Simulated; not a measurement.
# Ionisation energy and size from Ag to Xe

Aim: how ionisation energy and size change along these elements, and how far this level of theory lands from NIST. Each species and its ion are run in their NIST ground configurations.

Program: a radial shooting solver on a logarithmic mesh, Libxc functionals. Level of theory: Dirac Kohn-Sham, PBE, spin-unpolarised, spherical densities, finite nucleus; open shells fill j = l - 1/2 first. These are calculated values, not measurements, unless marked.

## 1. The system

- species: Ag, Cd, In, Sn, Sb, Te, I, Xe
- runs: 16, each species and its next ion

## 2. Ag, [Kr] 4d10 5s1

Input:

```text
Z 47
configuration [Kr] 4d10 5s1
relativity Dirac
functional pbe,pbe
spin unpolarised
j_filling energy
nucleus finite rms 4.5454 fm
c 137.035999084
```

## 3. Ag⁺, [Kr] 4d10

Changes since step 2:

```diff
@@ -1,3 +1,3 @@
 Z 47
-configuration [Kr] 4d10 5s1
+configuration [Kr] 4d10
 relativity Dirac
```

## 4. Cd, [Kr] 4d10 5s2

Input:

```text
Z 48
configuration [Kr] 4d10 5s2
relativity Dirac
functional pbe,pbe
spin unpolarised
j_filling energy
nucleus finite rms 4.6087 fm
c 137.035999084
```

## 5. Cd⁺, [Kr] 4d10 5s1

Changes since step 4:

```diff
@@ -1,3 +1,3 @@
 Z 48
-configuration [Kr] 4d10 5s2
+configuration [Kr] 4d10 5s1
 relativity Dirac
```

## 6. In, [Kr] 4d10 5s2 5p1

Input:

```text
Z 49
configuration [Kr] 4d10 5s2 5p1
relativity Dirac
functional pbe,pbe
spin unpolarised
j_filling energy
nucleus finite rms 4.6156 fm
c 137.035999084
```

## 7. In⁺, [Kr] 4d10 5s2

Changes since step 6:

```diff
@@ -1,3 +1,3 @@
 Z 49
-configuration [Kr] 4d10 5s2 5p1
+configuration [Kr] 4d10 5s2
 relativity Dirac
```

## 8. Sn, [Kr] 4d10 5s2 5p2

Input:

```text
Z 50
configuration [Kr] 4d10 5s2 5p2
relativity Dirac
functional pbe,pbe
spin unpolarised
j_filling energy
nucleus finite rms 4.6519 fm
c 137.035999084
```

## 9. Sn⁺, [Kr] 4d10 5s2 5p1

Changes since step 8:

```diff
@@ -1,3 +1,3 @@
 Z 50
-configuration [Kr] 4d10 5s2 5p2
+configuration [Kr] 4d10 5s2 5p1
 relativity Dirac
```

## 10. Sb, [Kr] 4d10 5s2 5p3

Input:

```text
Z 51
configuration [Kr] 4d10 5s2 5p3
relativity Dirac
functional pbe,pbe
spin unpolarised
j_filling energy
nucleus finite rms 4.6802 fm
c 137.035999084
```

## 11. Sb⁺, [Kr] 4d10 5s2 5p2

Changes since step 10:

```diff
@@ -1,3 +1,3 @@
 Z 51
-configuration [Kr] 4d10 5s2 5p3
+configuration [Kr] 4d10 5s2 5p2
 relativity Dirac
```

## 12. Te, [Kr] 4d10 5s2 5p4

Input:

```text
Z 52
configuration [Kr] 4d10 5s2 5p4
relativity Dirac
functional pbe,pbe
spin unpolarised
j_filling energy
nucleus finite rms 4.7423 fm
c 137.035999084
```

## 13. Te⁺, [Kr] 4d10 5s2 5p3

Changes since step 12:

```diff
@@ -1,3 +1,3 @@
 Z 52
-configuration [Kr] 4d10 5s2 5p4
+configuration [Kr] 4d10 5s2 5p3
 relativity Dirac
```

## 14. I, [Kr] 4d10 5s2 5p5

Input:

```text
Z 53
configuration [Kr] 4d10 5s2 5p5
relativity Dirac
functional pbe,pbe
spin unpolarised
j_filling energy
nucleus finite rms 4.75 fm
c 137.035999084
```

## 15. I⁺, [Kr] 4d10 5s2 5p4

Changes since step 14:

```diff
@@ -1,3 +1,3 @@
 Z 53
-configuration [Kr] 4d10 5s2 5p5
+configuration [Kr] 4d10 5s2 5p4
 relativity Dirac
```

## 16. Xe, [Xe]

Input:

```text
Z 54
configuration [Xe]
relativity Dirac
functional pbe,pbe
spin unpolarised
j_filling energy
nucleus finite rms 4.7859 fm
c 137.035999084
```

## 17. Xe⁺, [Kr] 4d10 5s2 5p5

Changes since step 16:

```diff
@@ -1,3 +1,3 @@
 Z 54
-configuration [Xe]
+configuration [Kr] 4d10 5s2 5p5
 relativity Dirac
```

Before running it: what results should come out? Wanted: for each run, species; configuration; Δ-SCF; NIST; −ε(HOMO); its level; widest level; its <r>.

**Answer**, as computed:

```csv
species,configuration,Δ-SCF (eV),NIST (eV),−ε(HOMO) (eV),its level,widest level,its <r> (bohr)
Ag,[Kr] 4d10 5s1,7.759,7.576 (exp.),4.406,5s1/2,5s1/2,3.17
Cd,[Kr] 4d10 5s2,9.274,8.994 (exp.),5.660,5s1/2,5s1/2,2.90
In,[Kr] 4d10 5s2 5p1,5.572,5.786 (exp.),2.641,5p1/2,5p1/2,3.64
Sn,[Kr] 4d10 5s2 5p2,7.095,7.344 (exp.),3.831,5p1/2,5p1/2,3.17
Sb,[Kr] 4d10 5s2 5p3,7.960,8.608 (exp.),4.516,5p3/2,5p3/2,2.98
Te,[Kr] 4d10 5s2 5p4,9.352,9.010 (exp.),5.622,5p3/2,5p3/2,2.72
I,[Kr] 4d10 5s2 5p5,10.731,10.451 (exp.),6.732,5p3/2,5p3/2,2.52
Xe,[Xe],12.110,12.130 (exp.),7.855,5p3/2,5p3/2,2.35
```

In words: Reference values: NIST Atomic Spectra Database (exp. measured, semi-emp. semi-empirical, theory a theoretical value adopted there). By these runs, which need not match the measured order, Xe holds its electron most tightly (12.110 eV) and In least (5.572 eV); the widest outer orbital is the 5p1/2 of In. The Δ-SCF values miss the measured or semi-empirical entries by -0.3 % in the signed mean; the largest miss is -7.5 % (Sb). Spin polarisation and multiplet splitting are left out, so open shells lie too high by an amount that depends on their filling.

**Sources of the measured values.**

NIST Atomic Spectra Database reports: ionisation energy of Ag 7.57623 eV; ionisation energy of Cd 8.99382 eV; ionisation energy of In 5.78636 eV; ionisation energy of Sn 7.34392 eV; ionisation energy of Sb 8.60839 eV; ionisation energy of Te 9.00981 eV; ionisation energy of I 10.4512 eV; ionisation energy of Xe 12.1298 eV.

Time and hardware: 16 timed runs behind this took 0.1 to 0.12 s of wall time each (median 0.11 s), on one thread (processor not recorded).
